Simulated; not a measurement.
# Si2Bi2S: from a guess to a relaxed structure, part 4 of 4

Where does this trial cell of Si2Bi2S go when cell and atoms are let free, and does the end survive a random kick?

DFT PBE, scalar-relativistic, plane waves, PAW. The steps go on from the part before.

## 9. Relaxation on the finer mesh (after the kick)

File input.yaml:

```yaml
crystal:
  lattice:
    - [3.7887079558, 0.0, 0.0]
    - [1.8902606952, 3.2961242423, 0.0]
    - [0.0029663966, 0.0041066501, 18.980895033]
  atoms:
    - { symbol: Si, position: [0.3474602638, 0.3074889764, 0.2223694193] }
    - { symbol: Si, position: [0.348656943, 0.3094494699, 0.7225619254] }
    - { symbol: Si, position: [0.6797225311, 0.6428083694, 0.2775090903] }
    - { symbol: Si, position: [0.6824101067, 0.6432275429, 0.7776614328] }
    - { symbol: Bi, position: [0.3099198014, 0.3739414379, 0.3945614767] }
    - { symbol: Bi, position: [0.3186660764, 0.3576976176, 0.8946316942] }
    - { symbol: Bi, position: [0.6520449627, 0.6925464164, 0.1052667832] }
    - { symbol: Bi, position: [0.6437497923, 0.7027931258, 0.6051761236] }
    - { symbol: S, position: [0.9985018144, 0.9913080959, 0.500334728] }
    - { symbol: S, position: [0.0188677083, 0.9787389477, 0.9999273264] }
basis:
  ecutwfc: 420
kpoints:
  mp_grid: { grid: [12, 12, 2] }
hamiltonian:
  xc: pbe
scf:
  occupations: { method: gaussian, width: 0.1 }
output:
  forces: true
  stress: true
  eigenvalues: true
relax:
  adjacent_minimum: "off"
  f_tol: 0.01
  max_steps: 80
  cell: { stress_tol: 0.05 }
```

Run with:

```
$ dft run input.yaml --threads 1 --pin off --max-ram 2560MiB --backend cpu --events-out ev --progress --plain --runs-dir out
```

The log of the run:

```text
Warning: RAYON_NUM_THREADS=1 ignored (pool sized by the plan → 1); use --threads N
Engine: dft, x86_64-unknown-linux-gnu
Pseudopotentials: kind: paw
Pseudopotential: Si, paw, valence charge 4, recommended cutoff 420 eV (normal), Si.paw
Pseudopotential: Bi, paw, valence charge 15, recommended cutoff 420 eV (normal), Bi.paw
Pseudopotential: S, paw, valence charge 6, recommended cutoff 420 eV (normal), S.paw
Functional definition: PBE
  parameter kappa = 0.804
  parameter beta = 0.06672455060314922
  exchange = pbe_x(kappa = kappa, mu = beta*pi^2/3)
  correlation = pbe_c(beta = beta)
Crystal: 10 atoms, lattice volume = 237.034 Å³
Basis set: ecut = 420 eV, 4635 PW (Γ), exchange–correlation on 54×54×256 points (8 copies of the dense FFT grid, shifted against one another)
Bands: 54, of which v1, the nominal top of the filled ones, is band 44 counted from 1 (43 counted from 0)
Symmetry: 1 space group operations
Space group: P1 (ITA 1), of the structure as read, at distance tolerance 6.2e-5 Å
k-points: 148 of 288 (time reversal used)
Non-local potential: Si, projectors of the file, l = 0: 2, l = 1: 2, l = 2: 2
Non-local potential: Bi, projectors of the file, l = 0: 2, l = 1: 2, l = 2: 2, l = 3: 2
Non-local potential: S, projectors of the file, l = 0: 2, l = 1: 2, l = 2: 2
PAW form: soft (Blöchl's): semilocal exchange-correlation on the pseudo side does not see the compensation charge
PAW one-centre angular grid: Si, 110 points (default); XC on 64 Gauss nodes
PAW one-centre angular grid: Bi, 590 points (default); XC on 64 Gauss nodes
PAW one-centre angular grid: S, 110 points (default); XC on 64 Gauss nodes
Initial density: superposition of atomic densities (neutral atoms: chi_scale 0, normalization atom), corrected by the library's trained network
Initial wavefunctions: pseudopotential atomic-orbital guess
Functional: x = pbe(κ = 0.804, μ = 0.2195149727645171), c = pbe(β = 0.06672455060314922)
SCF iter   1: F=—  HF=-53931.861796 eV  |F-HF|=—  |Δ(HF+E_count)|=         —  Δρ=2.01e-3  dr2=3.93e-2  ethr=1.77e-3  ⟨swp⟩=6.5  Hψ=32413  notcnv=0
preconditioner: auto → Kerker (q_TF=auto, 2.313 Å⁻¹)  [metal: Δε(μ)=0.001 eV  Ē_g=7.710 eV  σ=0.100 eV  W_gap=0.01  n_scr=54 (ndim 8)  ℏωp=16.7 eV  f_vac=0.000  D(μ)=4.00/eV (n_scr^D=10)]
SCF iter   2: F=—  HF=-53931.855859 eV  |F-HF|=—  |Δ(HF+E_count)|=   5.94e-3  Δρ=1.19e-3  dr2=1.49e-2  ethr=4.46e-5  ⟨swp⟩=1.6  Hψ=12308  notcnv=0
SCF iter   3: F=—  HF=-53931.854855 eV  |F-HF|=—  |Δ(HF+E_count)|=   1.00e-3  Δρ=4.44e-4  dr2=2.12e-3  ethr=1.70e-5  ⟨swp⟩=2.3  Hψ=9653  notcnv=0
SCF iter   4: F=—  HF=-53931.854583 eV  |F-HF|=—  |Δ(HF+E_count)|=   2.72e-4  Δρ=2.23e-4  dr2=4.08e-4  ethr=2.41e-6  ⟨swp⟩=2.0  Hψ=8350  notcnv=0
SCF iter   5: F=—  HF=-53931.854538 eV  |F-HF|=—  |Δ(HF+E_count)|=   4.53e-5  Δρ=7.02e-5  dr2=2.56e-5  ethr=4.64e-7  ⟨swp⟩=2.7  Hψ=13197  notcnv=0
SCF iter   6: F=—  HF=-53931.854725 eV  |F-HF|=—  |Δ(HF+E_count)|=   1.88e-4  Δρ=1.93e-5  dr2=2.17e-6  ethr=2.91e-8  ⟨swp⟩=2.7  Hψ=11235  notcnv=0  defer=2
SCF iter   7: F=—  HF=-53931.854726 eV  |F-HF|=—  |Δ(HF+E_count)|=   3.51e-7  Δρ=7.48e-6  dr2=1.79e-7  ethr=2.47e-9  ⟨swp⟩=3.0  Hψ=15072  notcnv=0  defer=2
SCF iter   8: F=-53931.854726 eV  HF=-53931.854726 eV  |F-HF|=3.86e-10  |Δ(HF+E_count)|=   2.06e-8  Δρ=1.60e-6  dr2=1.01e-8  ethr=1.14e-10  ⟨swp⟩=9.3  Hψ=32921  notcnv=0
SCF 1 converged in 8 iterations: F = -53931.854726 eV  dr2 = 1.01e-8
relax step   1: F+E_penalty+E_count = -53931.85472561 eV  Δ(F+E_penalty+E_count) = +0.000e0 eV  max|allowed force component| = 9.019e-2 eV/Å  Δτ_max = 0.0000 Å  P = +0.055 GPa  Ω = 237.034 Å³  (8 SCF iters, dr2 threshold 1.00e-7 eV, accepted)
Crystal: 10 atoms, lattice volume = 236.856 Å³
Basis set: ecut = 420 eV, 4649 PW (Γ), exchange–correlation on 54×54×256 points (8 copies of the dense FFT grid, shifted against one another)
Initial density: handed on by an earlier stage of this run
Initial wavefunctions: those handed on with the density
iter 1 solved again at ethr=1.28e-5 eV; its pass at ethr=3.10e-3 eV (dr2=1.12e-2 eV) is discarded
SCF iter   1: F=—  HF=-53931.868007 eV  |F-HF|=—  |Δ(HF+E_count)|=         —  Δρ=1.16e-3  dr2=1.14e-2  ethr=1.28e-5  ⟨swp⟩=1.4  Hψ=43865  notcnv=0
preconditioner: auto → Kerker (q_TF=auto, 2.313 Å⁻¹)  [metal: Δε(μ)=0.010 eV  Ē_g=7.690 eV  σ=0.100 eV  W_gap=0.06  n_scr=56 (ndim 8)  ℏωp=16.7 eV  f_vac=0.000  D(μ)=3.54/eV (n_scr^D=10)]
SCF iter   2: F=—  HF=-53931.866794 eV  |F-HF|=—  |Δ(HF+E_count)|=   1.21e-3  Δρ=7.20e-4  dr2=5.07e-3  ethr=1.28e-5  ⟨swp⟩=1.0  Hψ=7992  notcnv=0
SCF iter   3: F=—  HF=-53931.865790 eV  |F-HF|=—  |Δ(HF+E_count)|=   1.00e-3  Δρ=1.31e-4  dr2=2.25e-4  ethr=5.76e-6  ⟨swp⟩=2.0  Hψ=10263  notcnv=0
SCF iter   4: F=—  HF=-53931.865892 eV  |F-HF|=—  |Δ(HF+E_count)|=   1.02e-4  Δρ=6.14e-5  dr2=2.45e-5  ethr=2.56e-7  ⟨swp⟩=2.0  Hψ=9036  notcnv=0
SCF iter   5: F=—  HF=-53931.865891 eV  |F-HF|=—  |Δ(HF+E_count)|=   1.18e-6  Δρ=1.73e-5  dr2=2.76e-6  ethr=2.79e-8  ⟨swp⟩=2.1  Hψ=10596  notcnv=0
```

Run time: 9.2 min. Hardware: 1 thread of Intel Xeon at 2.50GHz (Skylake/Cascade Lake), shared host.

The run hit its time limit, so its numbers aren't used.

## 10. What came out

The summary covers parts 1 to 4. Changes of volume or cell count from the first structure of part 1.

| quantity | value |
| --- | --- |
| symmetry at the first end (tolerance 0.05 Å) | space group P-3m1 (No. 164) |
| conventional cell | a = 3.767 Å, b = 3.767 Å, c = 9.616 Å, α = 90.00°, β = 90.00°, γ = 120.00° |
| volume | 23.64 Å³/atom |
| energy over the elements | +0.17 eV/atom |
| gap on the mesh | none (metal) |

The space group P-3m1 (No. 164) is kept, and the volume per atom shrinks by 8.5 % from the first guess. The formation energy is positive, so the separate elements lie lower. The kick test gives no clear verdict at this accuracy. Spin-orbit coupling is left out for Bi.
